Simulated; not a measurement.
# A point defect in SiC: O interstitial, part 3 of 4

What does an O interstitial cost in SiC, and how do its neighbours move? It is set in a cell of 32 host atoms, in the charges 0, -1, -2.

DFT PBE, scalar-relativistic, plane waves, PAW. Earlier steps stand in the parts before.

**7. Relaxing the defect, charge -2**

The start comes from the relaxed geometry of the nearest charge.

The input, input.yaml:

```yaml
crystal:
  lattice:
    - [4.3797259415, -4.3797259415, 4.3797259415]
    - [4.3797259415, 4.3797259415, -4.3797259415]
    - [-4.3797259415, 4.3797259415, 4.3797259415]
  atoms:
    - { symbol: Si, position: [0.499917789, -0.0037821279, 0.2541918147] }
    - { symbol: Si, position: [0.7423303484, 0.7380415142, 0.2350460952] }
    - { symbol: Si, position: [-0.0067677061, 0.494538254, 0.2506523955] }
    - { symbol: Si, position: [0.2475641455, -0.0041391961, 0.502345209] }
    - { symbol: Si, position: [0.255500602, 0.2544267382, 0.2647048895] }
    - { symbol: Si, position: [0.4808112925, 0.7361682437, 0.4946987498] }
    - { symbol: Si, position: [0.7427061528, 0.479184772, 0.4964763458] }
    - { symbol: Si, position: [0.0578143969, 0.0595113504, 0.8137853864] }
    - { symbol: Si, position: [0.0013636288, 0.2481998256, 0.5065710829] }
    - { symbol: Si, position: [0.2476408415, 0.7463163912, 0.7519303923] }
    - { symbol: Si, position: [0.5003345551, 0.4973959423, 0.7568236627] }
    - { symbol: Si, position: [0.7509484689, -0.0030776457, 0.0001402647] }
    - { symbol: Si, position: [0.7506952056, 0.2483605896, 0.7522903541] }
    - { symbol: Si, position: [-0.0022892985, 0.7472549358, 0.0012938294] }
    - { symbol: Si, position: [0.255606749, 0.508834369, 0.0106278721] }
    - { symbol: Si, position: [0.4993826328, 0.2461382793, 0.0021952636] }
    - { symbol: C, position: [0.4972179957, -0.0045368432, 0.5019728572] }
    - { symbol: C, position: [0.6941999618, 0.6859908331, 0.4416345475] }
    - { symbol: C, position: [-0.0015660176, 0.4951960959, 0.5020233968] }
    - { symbol: C, position: [0.2495389903, -0.0035991293, 0.7524670434] }
    - { symbol: C, position: [0.2523815022, 0.2492947259, 0.5086796022] }
    - { symbol: C, position: [0.4944207906, 0.7493797411, 0.7501211972] }
    - { symbol: C, position: [0.750293126, 0.503236057, 0.7550029096] }
    - { symbol: C, position: [0.015569267, 0.0097054724, 0.0276748511] }
    - { symbol: C, position: [0.0123223538, 0.2715888237, 0.7651924533] }
    - { symbol: C, position: [0.2524976927, 0.752780723, 0.0054328444] }
    - { symbol: C, position: [0.4949920881, 0.4918929563, -0.0055509715] }
    - { symbol: C, position: [0.7500380216, -0.0034478128, 0.2559663702] }
    - { symbol: C, position: [0.7464533908, 0.2446043142, 0.0007239554] }
    - { symbol: C, position: [-0.0016219425, 0.7458745247, 0.2512551232] }
    - { symbol: C, position: [0.2351344845, 0.4914971841, 0.2475825098] }
    - { symbol: C, position: [0.49511966, 0.2385868269, 0.248076565] }
    - { symbol: O, position: [0.8070309781, 0.8902299186, 0.6371516876] }
  host:
    lattice:
      - [0.0, 2.1898629708, 2.1898629708]
      - [2.1898629708, 0.0, 2.1898629708]
      - [2.1898629708, 2.1898629708, 0.0]
    atoms:
      - { symbol: Si, position: [0.25, 0.25, 0.25] }
      - { symbol: C, position: [0.0, 0.0, 0.0] }
total_charge: -2
basis:
  ecutwfc: 420
  xc_grid: 2
kpoints:
  mp_grid: { grid: [2, 2, 2], shift: [0.5, 0.5, 0.5] }
hamiltonian:
  xc: pbe
scf:
  occupations: { method: gaussian, width: 0.01 }
output:
  forces: true
  stress: false
  eigenvalues: true
  charged_corrections:
    defect_position: [0.75, 0.75, 0.75]
    epsilon: [[10.3878, 0.0, 0.0], [0.0, 10.3878, 0.0], [0.0, 0.0, 10.3878]]
  write_density: true
  write_potential: true
  elf: true
  volumetric_format: npy
relax:
  adjacent_minimum: "off"
  f_tol: 0.025
  max_steps: 45
```

Command:

```sh
$ dft run input.yaml --threads 4 --pin off --max-ram 10240MiB --backend cpu --events-out ev --progress --plain --runs-dir out
```

What it wrote (excerpt; [...] marks lines left out):

```text
Warning: RAYON_NUM_THREADS=4 ignored (pool sized by the plan → 4); use --threads N
[...]
Pseudopotentials: kind: paw
Pseudopotential: Si, paw, valence charge 4, recommended cutoff 420 eV (normal), Si.paw
Pseudopotential: C, paw, valence charge 4, recommended cutoff 420 eV (normal), C.paw
Pseudopotential: O, paw, valence charge 6, recommended cutoff 420 eV (normal), O.paw
Functional definition: PBE
[...]
Crystal: 33 atoms, lattice volume = 336.048 Å³
[...]
relax step   6: F+E_penalty+E_count = -14734.64968239 eV  Δ(F+E_penalty+E_count) = +2.083e-2 eV  max|allowed force component| = 5.347e-1 eV/Å  Δτ_max = 0.0779 Å  (5 SCF iters, dr2 threshold 3.49e-5 eV, rejected (line search))
[...]
relax step   7: F+E_penalty+E_count = -14734.69516238 eV  Δ(F+E_penalty+E_count) = -2.465e-2 eV  max|allowed force component| = 1.479e-1 eV/Å  Δτ_max = 0.0390 Å  (7 SCF iters, accepted)
SCF iter   1: F=—  HF=-14734.698682 eV  |F-HF|=—  |Δ(HF+E_count)|=         —  Δρ=9.03e-4  dr2=2.58e-3  ethr=1.61e-5  ⟨swp⟩=3.0  Hψ=820  notcnv=0  defer=110
```

**8. More of the same log: O interstitial, charge -2, atoms relaxed at the host's cell**

The log, continued:

```text
preconditioner: auto → Resta (q_TF=auto, 2.346 Å⁻¹)  ε∞=4.8  [insulator: Δε(μ)=0.321 eV  Ē_g=12.185 eV  σ=0.010 eV  W_gap=1.00  n_scr=78 (ndim 8)  ℏωp=23.6 eV  f_vac=0.000  D(μ)=0.00/eV (n_scr^D=0)  ε∞_Penn≈4.8]
SCF iter   2: F=—  HF=-14734.697989 eV  |F-HF|=—  |Δ(HF+E_count)|=   6.93e-4  Δρ=4.15e-4  dr2=4.34e-4  ethr=1.90e-6  ⟨swp⟩=2.2  Hψ=740  notcnv=0  defer=110
SCF iter   3: F=—  HF=-14734.697890 eV  |F-HF|=—  |Δ(HF+E_count)|=   9.83e-5  Δρ=1.18e-4  dr2=3.08e-5  ethr=3.19e-7  ⟨swp⟩=2.0  Hψ=519  notcnv=0  defer=110
SCF iter   4: F=-14734.697885 eV  HF=-14734.697886 eV  |F-HF|=1.44e-6  |Δ(HF+E_count)|=   4.23e-6  Δρ=3.41e-5  dr2=3.28e-6  ethr=4.62e-9  ⟨swp⟩=17.2  Hψ=4120  notcnv=0
SCF 8 converged in 4 iterations: F = -14734.697885 eV  dr2 = 3.28e-6
relax step   8: F+E_penalty+E_count = -14734.69788461 eV  Δ(F+E_penalty+E_count) = -2.722e-3 eV  max|allowed force component| = 3.950e-2 eV/Å  Δτ_max = 0.0134 Å  (4 SCF iters, dr2 threshold 6.28e-6 eV, accepted)
SCF iter   1: F=—  HF=-14734.702324 eV  |F-HF|=—  |Δ(HF+E_count)|=         —  Δρ=2.98e-3  dr2=1.74e-2  ethr=1.44e-4  ⟨swp⟩=3.0  Hψ=859  notcnv=0  defer=110
preconditioner: auto → Resta (q_TF=auto, 2.346 Å⁻¹)  ε∞=4.8  [insulator: Δε(μ)=0.352 eV  Ē_g=12.186 eV  σ=0.010 eV  W_gap=1.00  n_scr=78 (ndim 8)  ℏωp=23.6 eV  f_vac=0.000  D(μ)=0.00/eV (n_scr^D=0)  ε∞_Penn≈4.8]
SCF iter   2: F=—  HF=-14734.699173 eV  |F-HF|=—  |Δ(HF+E_count)|=   3.15e-3  Δρ=1.48e-3  dr2=3.40e-3  ethr=1.28e-5  ⟨swp⟩=2.0  Hψ=523  notcnv=0  defer=110
SCF iter   3: F=—  HF=-14734.698712 eV  |F-HF|=—  |Δ(HF+E_count)|=   4.61e-4  Δρ=2.16e-4  dr2=8.74e-5  ethr=2.50e-6  ⟨swp⟩=2.0  Hψ=566  notcnv=0  defer=110
SCF iter   4: F=—  HF=-14734.698613 eV  |F-HF|=—  |Δ(HF+E_count)|=   9.90e-5  Δρ=5.92e-5  dr2=7.17e-6  ethr=6.43e-8  ⟨swp⟩=2.0  Hψ=566  notcnv=0  defer=110
SCF iter   5: F=—  HF=-14734.698615 eV  |F-HF|=—  |Δ(HF+E_count)|=   1.97e-6  Δρ=1.70e-5  dr2=7.02e-7  ethr=5.28e-9  ⟨swp⟩=2.0  Hψ=563  notcnv=0  defer=110
SCF iter   6: F=—  HF=-14734.698615 eV  |F-HF|=—  |Δ(HF+E_count)|=   1.68e-7  Δρ=9.53e-6  dr2=2.28e-7  ethr=7.35e-11  ⟨swp⟩=16.5  Hψ=3471  notcnv=0
SCF iter   7: F=-14734.698615 eV  HF=-14734.698615 eV  |F-HF|=4.15e-9  |Δ(HF+E_count)|=   2.65e-8  Δρ=1.94e-6  dr2=9.28e-9  ethr=7.35e-11  ⟨swp⟩=9.8  Hψ=2474  notcnv=0
SCF 9 converged in 7 iterations: F = -14734.698615 eV  dr2 = 9.28e-9
relax step   9: F+E_penalty+E_count = -14734.69861539 eV  Δ(F+E_penalty+E_count) = -7.308e-4 eV  max|allowed force component| = 1.712e-2 eV/Å  Δτ_max = 0.0541 Å  (7 SCF iters, accepted)
SCF converged after 7 iterations
Free energy (F): -14734.698615 eV
Harris-Foulkes:  -14734.698615 eV  (|F-HF|=4.15e-9)
Internal energy: -14734.698615 eV  (E = F + TS)
E sigma→0 (E₀):  -14734.698615 eV
Fermi energy:    12.071660 eV
--- Per-component energies (eV) ---
  E_band       = 475.267783
  E_kinetic    = 2393.291692
  E_local      = -2152.821209  (includes V_loc(G=0)·N_el)
  E_nonlocal   = 886.572619
  E_hartree    = 704.465534
  E_xc         = -1785.671076
  E_vxc        = -1875.255680  (∫ρ·V_xc dr)
  E_paw        = -9953.815947  (= ΣΔE_a)
  E_vpaw       = -185.452739  (= ΣTr[D̂ρ^β])
  E_aug_tail   = 0.002759  (compensation charges beyond the density's cutoff)
  E_ewald      = -4826.722987
  E_smearing   = -0.000000  (= −TS)
  E_closure    = 0.000000  (closes the sum)
  E_deformation_potential = -36.199606  (in the stress; not in F)
  Σ components = -14734.698615   (vs F -14734.698615, Δ=0.00e0)
--- Forces (eV/Å), atoms counted from 1 ---
  atom   1  Si     0.00170586    -0.00851711    -0.00123230
  atom   2  Si    -0.00380446     0.00994168     0.00027187
  atom   3  Si     0.00298448     0.00044710     0.00378831
  atom   4  Si    -0.00493171    -0.00411690    -0.00069606
  atom   5  Si     0.00541205     0.00537889     0.00422405
  atom   6  Si     0.01454981    -0.01035878     0.01230628
  atom   7  Si     0.00717942     0.00380368    -0.00611721
  atom   8  Si    -0.01107668    -0.00666065    -0.00926994
  atom   9  Si     0.00044896     0.00518143    -0.00074050
  atom  10  Si    -0.00074667     0.00331367     0.00849818
  atom  11  Si     0.00277737     0.00553530    -0.00259886
  atom  12  Si    -0.00513828     0.00555751     0.00322786
  atom  13  Si     0.00181921     0.00384270    -0.00790293
  atom  14  Si    -0.00431281    -0.01014582     0.00397211
  atom  15  Si     0.00649913     0.00393702     0.00438911
  atom  16  Si    -0.00629636     0.00624495    -0.00026478
  atom  17  C      0.00120164     0.00566216     0.00233848
  atom  18  C     -0.00443514    -0.00706259    -0.00505339
  atom  19  C     -0.00110351    -0.00097770     0.00270183
  atom  20  C     -0.00302101     0.00025334    -0.00701687
  atom  21  C     -0.00028166    -0.00173994    -0.00123823
  atom  22  C      0.00356910     0.00188237    -0.00592842
  atom  23  C      0.00351137     0.00185056     0.00017505
  atom  24  C     -0.00206462     0.00072621    -0.00842320
  atom  25  C     -0.01206444    -0.00373046     0.00078285
  atom  26  C     -0.00371623     0.00023043     0.00289205
  atom  27  C      0.00452195    -0.00661668    -0.00266034
  atom  28  C     -0.00095885     0.00000780    -0.00099505
  atom  29  C      0.00350171    -0.00281165    -0.00150725
  atom  30  C     -0.00048737     0.00083839    -0.00318322
  atom  31  C     -0.00346891     0.00018697    -0.00057668
  atom  32  C     -0.00259685    -0.00281685    -0.00127743
  atom  33  O      0.01078778     0.00071121     0.01712218
  max |Σ_I F_I| component: 3.57e-5 eV/Å
--- Charged-cell corrections in eV (Makov–Payne, q = -2.000 e, ε = 10.388) ---
  F (periodic)     = -14734.698615  (uncorrected; the corrections below are reported, never added to it)
  E_corr1          = +1.151837  (monopole, q²α_M/2εL)
  F Makov-Payne    = -14733.546778  (F + E_corr1; no measured alignment; for a localised charge, not one spread in a band: unchecked)
  no potential alignment in this run, which stands beside a crystal: run the host's input off dft write-host-input, and read the two finished runs by dft place-levels (neither reads a slab, a wire or a sheet, whose cell leaves a vacuum)
--- Band table (eV) ---
  k-point 0: bands = ["-11.5099", "-4.9669", "-4.7820", "-4.7640", "-4.1722", "-2.8878", "-2.1957", "-2.1783", "-2.1239", "-2.1095", "-2.0617", "-2.0456", "-2.0118", "-1.9931", "-1.9102", "-1.8982", "-0.8177", "1.0157", "1.7731", "2.0526", "2.0812", "2.1990", "2.2263", "2.3359", "2.3424", "2.3689", "2.4536", "2.4913", "3.4849", "3.8876", "4.3478", "4.5254", "5.0306", "5.0353", "5.0615", "5.2306", "5.2455", "5.3112", "5.3391", "5.3907", "5.4136", "5.4591", "5.5075", "5.5358", "6.4615", "6.5665", "6.6012", "6.7645", "6.9516", "6.9791", "7.0110", "7.0447", "7.0838", "7.0893", "7.1628", "7.2683", "7.4556", "8.2277", "8.3775", "8.5103", "8.7126", "8.7409", "8.8117", "8.8307", "8.8586", "9.1527", "9.4488", "11.8971", "12.8359", "12.8527", "12.9082", "13.1249", "13.1377", "13.1415", "13.1733", "13.2860", "13.4878", "13.9261", "14.5799", "15.0381", "15.4522", "15.5161", "15.8854", "16.3521", "16.7804", "16.8478", "16.9551", "17.0555", "17.0674", "17.1371", "17.1500", "17.1984", "17.2274", "17.3027", "17.3242", "17.3859", "17.4131", "17.5175", "17.5213", "17.6124", "17.8658"]
  k-point 1: bands = ["-11.5101", "-5.4374", "-4.2963", "-4.0430", "-3.9586", "-3.5862", "-3.0337", "-2.8111", "-2.7628", "-2.5714", "-2.1359", "-1.7664", "-1.5716", "-1.4909", "-1.2138", "-0.9694", "-0.8114", "1.0400", "1.5601", "1.6840", "1.8683", "1.9206", "2.1198", "2.2875", "2.4409", "2.5640", "2.8106", "3.2798", "3.5865", "3.8178", "4.0454", "4.0909", "4.4869", "4.6242", "4.8161", "4.9743", "5.0537", "5.1809", "5.3009", "5.6105", "5.8736", "5.9694", "6.1529", "6.4018", "6.4262", "6.4594", "6.5364", "6.5755", "6.6002", "6.7353", "6.7936", "6.9016", "6.9392", "7.1590", "7.7150", "7.8207", "8.0138", "8.0608", "8.1657", "8.1933", "8.2642", "8.3491", "8.5201", "8.5853", "8.6977", "9.2236", "9.5368", "11.4195", "12.2603", "12.8986", "13.5268", "14.0834", "14.3329", "14.3514", "14.5664", "14.6115", "14.6949", "14.8018", "14.8672", "15.0241", "15.1690", "15.2238", "15.3142", "15.4750", "15.7177", "15.8381", "16.2221", "16.3389", "16.4708", "16.5674", "16.6852", "16.7180", "16.9603", "16.9897", "17.1162", "17.1493", "17.2859", "17.3309", "17.4649", "17.5255", "17.5893"]
  k-point 2: bands = ["-11.5101", "-5.4368", "-4.2983", "-4.0446", "-3.9569", "-3.5862", "-3.0328", "-2.8092", "-2.7633", "-2.5699", "-2.1337", "-1.7733", "-1.5725", "-1.4894", "-1.2055", "-0.9692", "-0.8211", "1.0459", "1.5578", "1.6836", "1.8696", "1.9232", "2.1174", "2.2865", "2.4371", "2.5630", "2.8232", "3.2753", "3.5782", "3.8149", "4.0400", "4.0982", "4.4906", "4.6217", "4.8244", "4.9765", "5.0495", "5.1835", "5.3063", "5.6118", "5.8667", "5.9653", "6.1367", "6.3995", "6.4252", "6.4651", "6.5381", "6.5743", "6.6044", "6.7324", "6.7991", "6.9073", "6.9453", "7.1552", "7.7163", "7.8227", "8.0143", "8.0614", "8.1618", "8.1909", "8.2656", "8.3406", "8.5215", "8.5817", "8.7005", "9.2315", "9.5379", "11.4218", "12.2463", "12.9083", "13.5266", "14.0821", "14.3364", "14.3527", "14.5693", "14.6098", "14.6967", "14.7961", "14.8658", "15.0244", "15.1729", "15.2282", "15.3155", "15.4762", "15.7099", "15.8424", "16.2189", "16.3389", "16.4668", "16.5655", "16.6797", "16.7184", "16.9582", "16.9907", "17.1203", "17.1521", "17.2785", "17.3368", "17.4705", "17.5258", "17.5846"]
  k-point 3: bands = ["-11.5101", "-5.4416", "-4.2652", "-4.0422", "-3.9895", "-3.5731", "-3.0336", "-2.8041", "-2.7666", "-2.6101", "-2.1336", "-1.7306", "-1.5640", "-1.5101", "-1.2462", "-0.8926", "-0.8515", "1.0489", "1.5613", "1.7293", "1.8569", "1.9005", "2.0821", "2.2624", "2.4438", "2.5948", "2.6714", "3.4785", "3.7140", "3.7531", "3.9948", "4.0382", "4.4591", "4.6636", "4.6698", "4.9742", "5.1938", "5.2136", "5.4134", "5.4657", "5.9291", "5.9855", "6.0823", "6.3604", "6.4071", "6.4437", "6.5460", "6.5623", "6.6052", "6.6349", "6.8106", "6.9243", "6.9679", "7.3731", "7.7165", "7.7619", "8.0378", "8.0669", "8.1541", "8.1875", "8.1984", "8.3247", "8.4727", "8.5886", "8.6931", "9.0561", "9.7860", "11.3425", "12.4861", "12.6855", "13.5446", "14.1358", "14.2620", "14.4186", "14.5105", "14.6085", "14.6666", "14.7887", "14.9468", "14.9871", "15.1434", "15.1608", "15.3364", "15.5736", "15.6147", "15.9679", "16.0662", "16.4522", "16.5116", "16.5857", "16.6963", "16.7406", "16.9622", "17.0578", "17.1177", "17.1364", "17.2953", "17.3238", "17.4999", "17.5117", "17.5630"]
--- Relaxed structure (9 steps of the walk, 7 accepted, 0 SCFs on fresh bases) ---
  F+E_penalty+E_count = -14734.69861539 eV   max|allowed force component| = 1.712e-2 eV/Å
  atoms:
    - { symbol: Si, position: [0.49999407331572915, -0.004179790558252142, 0.25416417470605424] }
    - { symbol: Si, position: [0.7429026035403862, 0.7386114238699473, 0.23530342252427955] }
    - { symbol: Si, position: [-0.008043018349178463, 0.49412352738923954, 0.25002999716902585] }
    - { symbol: Si, position: [0.2471130869433772, -0.005424793557895505, 0.5016067289429726] }
    - { symbol: Si, position: [0.25409376090525226, 0.25283176812762004, 0.2572115125546522] }
    - { symbol: Si, position: [0.4819045466764809, 0.7368625395829773, 0.49268346777518357] }
    - { symbol: Si, position: [0.7435633353324977, 0.4801209275408523, 0.4955988958379687] }
    - { symbol: Si, position: [0.06926760279116095, 0.07456532609443706, 0.8300736077423383] }
    - { symbol: Si, position: [0.00043530897339680297, 0.24799008663331754, 0.5057146825383657] }
    - { symbol: Si, position: [0.2472080649438952, 0.7458788984148882, 0.7502388752661935] }
    - { symbol: Si, position: [0.49970004650434163, 0.49785771500078274, 0.7511211097091339] }
    - { symbol: Si, position: [0.7501093505459115, -0.004323374028136429, 0.003922050542333355] }
    - { symbol: Si, position: [0.7501967642104601, 0.24794243889186884, 0.7517367077311997] }
    - { symbol: Si, position: [0.00035792882040946994, 0.7497699858959941, 0.003837404154997226] }
    - { symbol: Si, position: [0.25451490214073924, 0.5024515127783423, 0.0091507487126741] }
    - { symbol: Si, position: [0.4900278810050818, 0.24503480331471778, 0.0008782825220407936] }
    - { symbol: C, position: [0.49711403140649846, -0.004855405196177914, 0.5012338527129854] }
    - { symbol: C, position: [0.6988212075183126, 0.6922652572597975, 0.44837636109100165] }
    - { symbol: C, position: [-0.001940085049061058, 0.4948610465763797, 0.5008362619271092] }
    - { symbol: C, position: [0.24987426016217346, -0.0074732756356225005, 0.7483066523681481] }
    - { symbol: C, position: [0.2519375601216228, 0.24884607377978124, 0.5066652344736682] }
    - { symbol: C, position: [0.49749679949855785, 0.7454450422160241, 0.750993226673698] }
    - { symbol: C, position: [0.749161174172364, 0.4992094408779346, 0.7524878746139139] }
    - { symbol: C, position: [0.007497672867811663, 0.0042622384529309686, 0.027871134333155016] }
    - { symbol: C, position: [0.008346362333571056, 0.2736639654469405, 0.7610735710075425] }
    - { symbol: C, position: [0.25230800951411536, 0.7516177792338129, 0.004919915253870699] }
    - { symbol: C, position: [0.4968089259459196, 0.49433147370356184, -0.005728617712621343] }
    - { symbol: C, position: [0.7492063123998334, -0.0037635733420314788, 0.25533981813014167] }
    - { symbol: C, position: [0.7441207540981132, 0.24436702154324405, 0.0004161016079761437] }
    - { symbol: C, position: [-0.0020449890075034116, 0.7449039010416629, 0.25071675052757236] }
    - { symbol: C, position: [0.23511244334481748, 0.4933505645386029, 0.24916601121031748] }
    - { symbol: C, position: [0.49735470491931977, 0.2391621684333339, 0.2506499946623719] }
    - { symbol: O, position: [0.8130607647535913, 0.8913399328791232, 0.6425847387897351] }
```

Wall time 45 s (4 threads of AMD EPYC 7B13 (Zen 3), shared host); peak memory 1 GiB.

The steps of the relaxation:

| step | energy from step 1 (eV/cell) | largest force component (eV/Å) |
| --- | --- | --- |
| 1 | 0.0000 | 0.9368 |
| 2 | -0.0895 | 0.5810 |
| 3 | -0.1455 | 0.3933 |
| 4x | 0.0987 | 1.6313 |
| 5 | -0.2051 | 0.2760 |
| 6x | -0.1843 | 0.5347 |
| 7 | -0.2297 | 0.1479 |
| 8 | -0.2325 | 0.0395 |
| 9 | -0.2332 | 0.0171 |

Step 1 is the start. 2 steps were tried and not accepted (4, 6; marked x where the table lists them).

The atom that moved most is Si8, by 0.11 Å.

The maps below use the cell's axes, with the origin moved to put the defect at the centre.

Density in a lattice plane of the grid's cell (edges 7.59 and 7.59 Å, at 0.497 of the third edge), which holds O.

Ten even steps from ' ' (0.06 e/Å³) to '@' (7.53 e/Å³):
```
                                                
                                ....            
                              ......            
                                                
                                                
                                                
                                            ....
                        ..::..            ......
                    ..==%%**::            ....  
                    ::%%@@**..                  
                    ::====..                    
        ..            ..                        
      ......                                    
      ....                                      
                                                
                                                
                    ..                          
                  ......                        
                  ....                          
                                                
```
Columns run along the first of these edges and rows up along the second, over one cell in 24 and 20 even steps from the bottom left corner. Atoms in the plane (fractional): O at (0.50, 0.51).

ELF in the same plane.

Ten even steps from '0' (0.04) to '9' (0.91):
```
899621246764223678753457
776300134433467899853346
553100244324678899741134
332113688644677888510012
432246899843345665200123
743357898620001232113577
852346775201232211357899
841124441037988522578999
510012221389678622677888
300123322696268412567886
212578632588874101357775
456899831256530000134543
678899730011000001244324
777888510000111124688634
567776300023432346899744
346774213578753357898622
134533457899952345776300
244323678899831123443100
688644777888510012332113
999843566776200124432347
```
Columns run along the first of these edges and rows up along the second, over one cell in 24 and 20 even steps from the bottom left corner. Atoms in the plane (fractional): O at (0.50, 0.51).

Both are smooth fields of the valence electrons: close to the nuclei they are not physical.

Maxima of ELF outside the ion cores: 0.95 on the C–Si line, 0.9 Å from C; 0.94 on the Si–C line, 0.9 Å from Si; 0.87 beside O, off the lines to its neighbours, 0.6 Å from O.

[end of part 3 of 4]
